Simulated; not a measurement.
# YMg5: a listed cell, distorted in several ways

A set of self-consistent runs on YMg5 under further strains and shifts, swapped elements, to map its energy surface near the listed cell.

Program: an electronic-structure code. Level of theory: DFT PBEsol, scalar-relativistic, plane waves, PAW. These are calculated values, not measurements.

**1. The starting structure**

Symmetry: P-62m, No. 189, hexagonal system. The conventional cell has a = 5.733 Å, b = 5.733 Å, c = 5.151 Å, α = 90.00°, β = 90.00°, γ = 120.00°. Y (site symmetry -62m) has 12 Mg at 3.31 Å as nearest neighbours. Mg (site symmetry m2m) is surrounded by 10 Mg at 3.16 to 3.59 Å and 2 Y at 3.31 Å. Mg (site symmetry -6) has 9 Mg at 3.16 to 3.31 Å and 3 Y at 3.31 Å as nearest neighbours.

Structure file:

```
CELL_PARAMETERS angstrom
5.73250 0.00000 0.00000
-2.86625 4.96449 0.00000
0.00000 0.00000 5.15119
ATOMIC_POSITIONS crystal
Y 0.00000 0.00000 0.50000
Mg 0.00000 0.63834 0.00000
Mg 0.63834 0.00000 0.00000
Mg 0.36166 0.36166 0.00000
Mg 0.66667 0.33333 0.50000
Mg 0.33333 0.66667 0.50000
```

The structure comes from the Materials Project (structure only).

**2. The listed cell as it stands**

Contents of input.yaml:

```yaml
crystal:
  lattice:
    - [5.7325032303, 0.0, 0.0]
    - [-2.8662516152, 4.9644934248, 0.0]
    - [0.0, 0.0, 5.15119476]
  atoms:
    - { symbol: "Y", position: [0.0, 0.0, 0.5] }
    - { symbol: Mg, position: [0.0, 0.638336, 0.0] }
    - { symbol: Mg, position: [0.638336, 0.0, 0.0] }
    - { symbol: Mg, position: [0.361664, 0.361664, 0.0] }
    - { symbol: Mg, position: [0.66666667, 0.33333333, 0.5] }
    - { symbol: Mg, position: [0.33333333, 0.66666667, 0.5] }
basis:
  ecutwfc: 420
kpoints:
  mp_grid: { grid: [9, 9, 8] }
hamiltonian:
  xc: pbesol
scf:
  occupations: { method: gaussian, width: 0.1 }
output:
  forces: true
  stress: true
  eigenvalues: true
  populations: true
```

What it wrote, cut to the lines that bear on the results:

```text
Warning: RAYON_NUM_THREADS=1 ignored (pool sized by the plan → 1); use --threads N
[...]
Pseudopotentials: kind: paw
Pseudopotential: Y, paw, valence charge 11, recommended cutoff 420 eV (normal), Y.paw
Pseudopotential: Mg, paw, valence charge 10, recommended cutoff 420 eV (normal), Mg.paw
Functional definition: PBEsol
[...]
Crystal: 6 atoms, lattice volume = 146.598 Å³
Basis set: ecut = 420 eV, 2873 PW (Γ), exchange–correlation on 80×80×72 points (8 copies of the dense FFT grid, shifted against one another)
Bands: 37, of which v1, the nominal top of the filled ones, is band 31 counted from 1 (30 counted from 0)
Symmetry: 12 space group operations
Space group: P-62m (ITA 189), of the structure as read, at distance tolerance 5.3e-5 Å
k-points: 60 of 648 (time reversal used)
[...]
SCF iter   1: F=—  HF=-13355.459458 eV  |F-HF|=—  |Δ(HF+E_count)|=         —  Δρ=2.65e-3  dr2=1.20e-2  ethr=1.77e-3  ⟨swp⟩=6.1  Hψ=9305  notcnv=0
[...]
SCF iter   6: F=-13355.453978 eV  HF=-13355.453978 eV  |F-HF|=2.11e-8  |Δ(HF+E_count)|=   1.78e-7  Δρ=4.49e-6  dr2=4.62e-8  ethr=1.64e-10  ⟨swp⟩=9.4  Hψ=9071  notcnv=0
[...]
SCF converged after 6 iterations
Free energy (F): -13355.453978 eV
[...]
E sigma→0 (E₀):  -13355.447023 eV
Entropy (-TS):   -0.013910 eV (-2.318 meV/atom)
Fermi energy:    6.429533 eV
[...]
--- Forces (eV/Å), atoms counted from 1 ---
  atom   1  Y      0.00000000     0.00000000     0.00000000
  atom   2  Mg     0.01967724    -0.03408199     0.00000000
  atom   3  Mg    -0.03935449    -0.00000000     0.00000000
  atom   4  Mg     0.01967724     0.03408199     0.00000000
  atom   5  Mg     0.00000000     0.00000000     0.00000000
  atom   6  Mg     0.00000000     0.00000000     0.00000000
[...]
--- Stress (GPa, compression-positive) ---
       -0.675618      -0.000000       0.000000
       -0.000000      -0.675618       0.000000
        0.000000       0.000000      -0.688436
  P = ⅓ Tr σ = -0.6799 GPa (-6.799 kbar)
--- Band table (eV; the first three rows and the last of 60) ---
[...]
--- Löwdin populations: 6 sites ---
  site symbol       q [e]
     0      Y     12.3081
     1     Mg      9.3034
     2     Mg      9.3034
     3     Mg      9.3034
     4     Mg      9.2337
     5     Mg      9.2337
  spilling = 0.037938 (of n_electrons = 61.000000)
```

Run time: 32 s. Hardware: 1 thread of an Arm CPU, shared host; peak memory 0.47 GiB.

By site:

| atom | Löwdin electrons |
| --- | --- |
| Y1 | 12.31 |
| Mg2 | 9.30 |
| Mg3 | 9.30 |
| Mg4 | 9.30 |
| Mg5 | 9.23 |
| Mg6 | 9.23 |

The Löwdin counts miss 2.31 of the 61 electrons, which the atomic orbitals do not span, so they are no charges.

**3. Substitution of an element, cell strained: Mg → Zn, first probe**

Against the listed cell: Zn takes all sites of Mg, and lengths are scaled by 0.936 as a first guess of the size; strain xx, yy, zz, yz, xz, xy = +0.7, +0.7, +0.7, +0.0, +0.0, +0.0 %.

Contents of input.yaml:

```yaml
crystal:
  lattice:
    - [5.4023583134, 0.0, 0.0]
    - [-2.7011791567, 4.6785795397, 0.0]
    - [0.0, 0.0, 4.8545284176]
  atoms:
    - { symbol: "Y", position: [0.0, 0.0, 0.5] }
    - { symbol: Zn, position: [0.0, 0.638336, 0.0] }
    - { symbol: Zn, position: [0.638336, 0.0, 0.0] }
    - { symbol: Zn, position: [0.361664, 0.361664, 0.0] }
    - { symbol: Zn, position: [0.6666666667, 0.3333333333, 0.5] }
    - { symbol: Zn, position: [0.3333333333, 0.6666666667, 0.5] }
basis:
  ecutwfc: 420
kpoints:
  mp_grid: { grid: [6, 6, 4] }
hamiltonian:
  xc: pbesol
scf:
  occupations: { method: gaussian, width: 0.1 }
output:
  forces: true
  stress: true
  eigenvalues: true
```

What it wrote, cut to the lines that bear on the results:

```text
[...]
SCF converged after 8 iterations
Free energy (F): -20199.541578 eV
[...]
E sigma→0 (E₀):  -20199.530381 eV
Entropy (-TS):   -0.022394 eV (-3.732 meV/atom)
Fermi energy:    8.625625 eV
[...]
--- Forces (eV/Å), atoms counted from 1 ---
  atom   1  Y      0.00000000     0.00000000     0.00000000
  atom   2  Zn     0.20353599    -0.35253468     0.00000000
  atom   3  Zn    -0.40707199     0.00000000     0.00000000
  atom   4  Zn     0.20353599     0.35253468     0.00000000
  atom   5  Zn     0.00000000    -0.00000000     0.00000000
  atom   6  Zn     0.00000000     0.00000000     0.00000000
[...]
--- Stress (GPa, compression-positive) ---
       -8.737045       0.000000       0.000000
        0.000000      -8.737045       0.000000
        0.000000       0.000000     -10.769767
  P = ⅓ Tr σ = -9.4146 GPa (-94.146 kbar)
--- Band table (eV; the first three rows and the last of 21) ---
[...]
```

It took 12 s on 1 thread of an Arm CPU, shared host; peak memory 0.38 GiB.

**4. One element swapped, cell strained: Mg → Zn**

input.yaml, as its differences from that of step 3:

```diff
@@ -15,3 +15,3 @@
 kpoints:
-  mp_grid: { grid: [6, 6, 4] }
+  mp_grid: { grid: [9, 9, 8] }
 hamiltonian:
```

What it wrote, cut to the lines that bear on the results:

```text
Warning: RAYON_NUM_THREADS=1 ignored (pool sized by the plan → 1); use --threads N
[...]
[... 2 set-up lines as earlier in the session ...]
Pseudopotential: Zn, paw, valence charge 12, recommended cutoff 420 eV (normal), Zn.paw
[... 1 set-up line as earlier in the session ...]
[...]
Crystal: 6 atoms, lattice volume = 122.700 Å³
Basis set: ecut = 420 eV, 2387 PW (Γ), exchange–correlation on 80×80×72 points (8 copies of the dense FFT grid, shifted against one another)
Bands: 43, of which v1, the nominal top of the filled ones, is band 36 counted from 1 (35 counted from 0)
[... 1 set-up line as earlier in the session ...]
Space group: P-62m (ITA 189), of the structure as read, at distance tolerance 5.0e-5 Å
k-points: 60 of 648 (time reversal used)
[...]
SCF iter   1: F=—  HF=-20199.616242 eV  |F-HF|=—  |Δ(HF+E_count)|=         —  Δρ=3.32e-3  dr2=2.17e-2  ethr=1.77e-3  ⟨swp⟩=7.5  Hψ=9967  notcnv=0
[...]
SCF iter   9: F=-20199.609150 eV  HF=-20199.609150 eV  |F-HF|=1.38e-8  |Δ(HF+E_count)|=   8.88e-8  Δρ=3.19e-6  dr2=9.38e-9  ethr=1.41e-10  ⟨swp⟩=8.9  Hψ=11380  notcnv=0
[...]
SCF converged after 9 iterations
Free energy (F): -20199.609150 eV
[...]
E sigma→0 (E₀):  -20199.605226 eV
Entropy (-TS):   -0.007848 eV (-1.308 meV/atom)
Fermi energy:    8.697833 eV
[...]
--- Forces (eV/Å), atoms counted from 1 ---
  atom   1  Y      0.00000000    -0.00000000     0.00000000
  atom   2  Zn     0.20294995    -0.35151962     0.00000000
  atom   3  Zn    -0.40589989     0.00000000     0.00000000
  atom   4  Zn     0.20294995     0.35151962     0.00000000
  atom   5  Zn     0.00000000     0.00000000     0.00000000
  atom   6  Zn     0.00000000    -0.00000000     0.00000000
[...]
--- Stress (GPa, compression-positive) ---
       -8.506436       0.000000       0.000000
       -0.000000      -8.506436       0.000000
        0.000000       0.000000     -11.873067
  P = ⅓ Tr σ = -9.6286 GPa (-96.286 kbar)
--- Band table (eV; the first three rows and the last of 60) ---
[...]
```

Run time: 39 s. Hardware: 1 thread of an Arm CPU, shared host; peak memory 0.49 GiB.

**5. Substitution of an element, cell strained: Mg → Zn, first probe**

Against the listed cell: Zn takes all sites of Mg, and lengths are scaled by 0.936 as a first guess of the size; strain xx, yy, zz, yz, xz, xy = -2.3, -2.3, -2.3, +0.0, +0.0, +0.0 %.

input.yaml, as its differences from that of step 4:

```diff
@@ -2,5 +2,5 @@
   lattice:
-    - [5.4023583134, 0.0, 0.0]
-    - [-2.7011791567, 4.6785795397, 0.0]
-    - [0.0, 0.0, 4.8545284176]
+    - [5.2419799104, 0.0, 0.0]
+    - [-2.6209899552, 4.5396877685, 0.0]
+    - [0.0, 0.0, 4.7104132979]
   atoms:
@@ -15,3 +15,3 @@
 kpoints:
-  mp_grid: { grid: [9, 9, 8] }
+  mp_grid: { grid: [6, 6, 4] }
 hamiltonian:
```

What it wrote, cut to the lines that bear on the results:

```text
Warning: RAYON_NUM_THREADS=1 ignored (pool sized by the plan → 1); use --threads N
[...]
[... 4 set-up lines as earlier in the session ...]
[...]
Crystal: 6 atoms, lattice volume = 112.093 Å³
Basis set: ecut = 420 eV, 2181 PW (Γ), exchange–correlation on 72×72×64 points (8 copies of the dense FFT grid, shifted against one another)
Bands: 43, of which v1, the nominal top of the filled ones, is band 36 counted from 1 (35 counted from 0)
[... 1 set-up line as earlier in the session ...]
Space group: P-62m (ITA 189), of the structure as read, at distance tolerance 4.8e-5 Å
k-points: 21 of 144 (time reversal used)
[...]
SCF iter   1: F=—  HF=-20200.091394 eV  |F-HF|=—  |Δ(HF+E_count)|=         —  Δρ=3.34e-3  dr2=8.98e-3  ethr=1.77e-3  ⟨swp⟩=8.0  Hψ=3662  notcnv=0
[...]
SCF iter   8: F=-20200.087516 eV  HF=-20200.087516 eV  |F-HF|=1.89e-8  |Δ(HF+E_count)|=   9.62e-8  Δρ=4.52e-6  dr2=1.97e-8  ethr=1.41e-10  ⟨swp⟩=8.1  Hψ=3835  notcnv=0
[...]
SCF converged after 8 iterations
Free energy (F): -20200.087516 eV
[...]
E sigma→0 (E₀):  -20200.078940 eV
Entropy (-TS):   -0.017153 eV (-2.859 meV/atom)
Fermi energy:    9.776193 eV
[...]
--- Forces (eV/Å), atoms counted from 1 ---
  atom   1  Y      0.00000000    -0.00000000     0.00000000
  atom   2  Zn     0.28245378    -0.48922429     0.00000000
  atom   3  Zn    -0.56490755    -0.00000000     0.00000000
  atom   4  Zn     0.28245378     0.48922429     0.00000000
  atom   5  Zn     0.00000000     0.00000000     0.00000000
  atom   6  Zn     0.00000000     0.00000000     0.00000000
[...]
--- Stress (GPa, compression-positive) ---
       -5.721272       0.000000       0.000000
        0.000000      -5.721272       0.000000
        0.000000       0.000000      -8.717763
  P = ⅓ Tr σ = -6.7201 GPa (-67.201 kbar)
--- Band table (eV; the first three rows and the last of 21) ---
[...]
```

Run time: 11 s. Hardware: 1 thread of an Arm CPU, shared host; peak memory 0.36 GiB.

**6. Substitution of an element, cell strained: Mg → Zn**

input.yaml, as its differences from that of step 5:

```diff
@@ -15,3 +15,3 @@
 kpoints:
-  mp_grid: { grid: [6, 6, 4] }
+  mp_grid: { grid: [9, 9, 8] }
 hamiltonian:
```

What it wrote, cut to the lines that bear on the results:

```text
Warning: RAYON_NUM_THREADS=1 ignored (pool sized by the plan → 1); use --threads N
[...]
[... 4 set-up lines as earlier in the session ...]
[...]
Crystal: 6 atoms, lattice volume = 112.093 Å³
Basis set: ecut = 420 eV, 2181 PW (Γ), exchange–correlation on 72×72×64 points (8 copies of the dense FFT grid, shifted against one another)
Bands: 43, of which v1, the nominal top of the filled ones, is band 36 counted from 1 (35 counted from 0)
[... 2 set-up lines as earlier in the session ...]
k-points: 60 of 648 (time reversal used)
[...]
SCF iter   1: F=—  HF=-20200.170795 eV  |F-HF|=—  |Δ(HF+E_count)|=         —  Δρ=3.76e-3  dr2=1.77e-2  ethr=1.77e-3  ⟨swp⟩=7.6  Hψ=10419  notcnv=0
[...]
SCF iter   8: F=-20200.164855 eV  HF=-20200.164855 eV  |F-HF|=1.72e-8  |Δ(HF+E_count)|=   2.54e-8  Δρ=3.93e-6  dr2=2.56e-8  ethr=1.41e-10  ⟨swp⟩=8.6  Hψ=11615  notcnv=0
[...]
SCF converged after 8 iterations
Free energy (F): -20200.164855 eV
[...]
E sigma→0 (E₀):  -20200.161403 eV
Entropy (-TS):   -0.006905 eV (-1.151 meV/atom)
Fermi energy:    9.838215 eV
[...]
--- Forces (eV/Å), atoms counted from 1 ---
  atom   1  Y      0.00000000     0.00000000     0.00000000
  atom   2  Zn     0.27817623    -0.48181537     0.00000000
  atom   3  Zn    -0.55635246    -0.00000000     0.00000000
  atom   4  Zn     0.27817623     0.48181537     0.00000000
  atom   5  Zn     0.00000000     0.00000000     0.00000000
  atom   6  Zn     0.00000000     0.00000000     0.00000000
[...]
--- Stress (GPa, compression-positive) ---
       -5.457708       0.000000       0.000000
        0.000000      -5.457708       0.000000
        0.000000       0.000000      -9.596491
  P = ⅓ Tr σ = -6.8373 GPa (-68.373 kbar)
--- Band table (eV; the first three rows and the last of 60) ---
[...]
```

It took 33 s on 1 thread of an Arm CPU, shared host; peak memory 0.47 GiB.

**7. A change within a subgroup**

What differs from the listed cell: strain xx, yy, zz, yz, xz, xy = -1.0, -1.1, +0.4, +0.2, +0.3, +0.1 %; atoms moved by 0.03 Å root mean square, at most 0.04 Å.

Contents of input.yaml:

```yaml
crystal:
  lattice:
    - [5.6744902977, 0.0065923787, 0.0163949592]
    - [-2.8315359814, 4.9044034306, -6.0655e-06]
    - [0.014732417, 0.0084994714, 5.1729328019]
  atoms:
    - { symbol: "Y", position: [0.0, 0.006669491, 0.5] }
    - { symbol: Mg, position: [0.0, 0.6406684928, 0.0] }
    - { symbol: Mg, position: [0.6362374436, -0.0047899822, -0.0051105149] }
    - { symbol: Mg, position: [0.3637625564, 0.3589725742, 0.0051105149] }
    - { symbol: Mg, position: [0.6618999836, 0.3301897039, 0.4987821404] }
    - { symbol: Mg, position: [0.3381000164, 0.6682897203, 0.5012178596] }
basis:
  ecutwfc: 420
kpoints:
  mp_grid: { grid: [6, 6, 6] }
hamiltonian:
  xc: pbesol
scf:
  occupations: { method: gaussian, width: 0.1 }
output:
  forces: true
  stress: true
  eigenvalues: true
```

What it wrote, cut to the lines that bear on the results:

```text
Warning: 1 symmetry operations that the atoms keep within the bar at which the run's group was sought (crystal.symmetry.tolerance 1.0e-5, or twice it) were not taken beside the 1 unitary ones that the detection took (of a slab, those that keep its plane). If the more symmetric cell is [...]
Warning: RAYON_NUM_THREADS=1 ignored (pool sized by the plan → 1); use --threads N
[...]
[... 4 set-up lines as earlier in the session ...]
[...]
Crystal: 6 atoms, lattice volume = 144.058 Å³
Basis set: ecut = 420 eV, 2839 PW (Γ), exchange–correlation on 80×80×72 points (8 copies of the dense FFT grid, shifted against one another)
Bands: 37, of which v1, the nominal top of the filled ones, is band 31 counted from 1 (30 counted from 0)
Symmetry: 1 space group operations
Space group: P1 (ITA 1), of the structure as read, at distance tolerance 5.2e-5 Å
k-points: 112 of 216 (time reversal used)
[...]
SCF iter   1: F=—  HF=-13355.421027 eV  |F-HF|=—  |Δ(HF+E_count)|=         —  Δρ=2.45e-3  dr2=7.04e-3  ethr=1.77e-3  ⟨swp⟩=6.0  Hψ=16128  notcnv=0
[...]
SCF iter   6: F=-13355.417261 eV  HF=-13355.417261 eV  |F-HF|=9.76e-9  |Δ(HF+E_count)|=   8.47e-8  Δρ=2.65e-6  dr2=1.81e-8  ethr=1.64e-10  ⟨swp⟩=8.6  Hψ=15614  notcnv=0
[...]
SCF converged after 6 iterations
Free energy (F): -13355.417261 eV
[...]
E sigma→0 (E₀):  -13355.406080 eV
Entropy (-TS):   -0.022361 eV (-3.727 meV/atom)
Fermi energy:    6.598894 eV
[...]
--- Forces (eV/Å), atoms counted from 1 ---
  atom   1  Y      0.08466509    -0.14658714    -0.00000181
  atom   2  Mg     0.02402718    -0.04164565    -0.00000374
  atom   3  Mg     0.01672950     0.06363374     0.09633234
  atom   4  Mg    -0.06349274     0.01732982    -0.09632694
  atom   5  Mg     0.03847552     0.09374206     0.02023607
  atom   6  Mg    -0.10040345     0.01352520    -0.02023592
[...]
--- Stress (GPa, compression-positive) ---
        0.521176       0.302381      -0.244505
        0.302381       0.171846      -0.141108
       -0.244505      -0.141108      -0.507815
  P = ⅓ Tr σ = 0.0617 GPa (0.617 kbar)
--- Band table (eV; the first three rows and the last of 112) ---
[...]
```

It took 49 s on 1 thread of an Arm CPU, shared host; peak memory 0.62 GiB.

**8. All points side by side**

```
step                                                case  energy (meV/atom)  pressure (GPa)  largest force (eV/Å)  gap on the mesh (eV)
                                             listed cell                  0            -0.7                  0.04                  0.00
   4         one element swapped, cell strained: Mg → Zn                n/a            -9.6                  0.41                  0.00
   6  substitution of an element, cell strained: Mg → Zn                n/a            -6.8                  0.56                  0.00
   7                          a change within a subgroup              +6.8*             0.1                  0.17                  0.00
```

Energies are counted from the listed cell, with the smearing taken to zero; a star marks another k mesh, which can shift energies by itself, so starred rows don't rank against the others. Other atoms or functionals have another zero of energy (n/a). A gap of 0.00 means none on the mesh at this level.

**Reading.** At the listed geometry the pressure is -0.7 GPa and the largest force 0.04 eV/Å: close to this functional's equilibrium. 
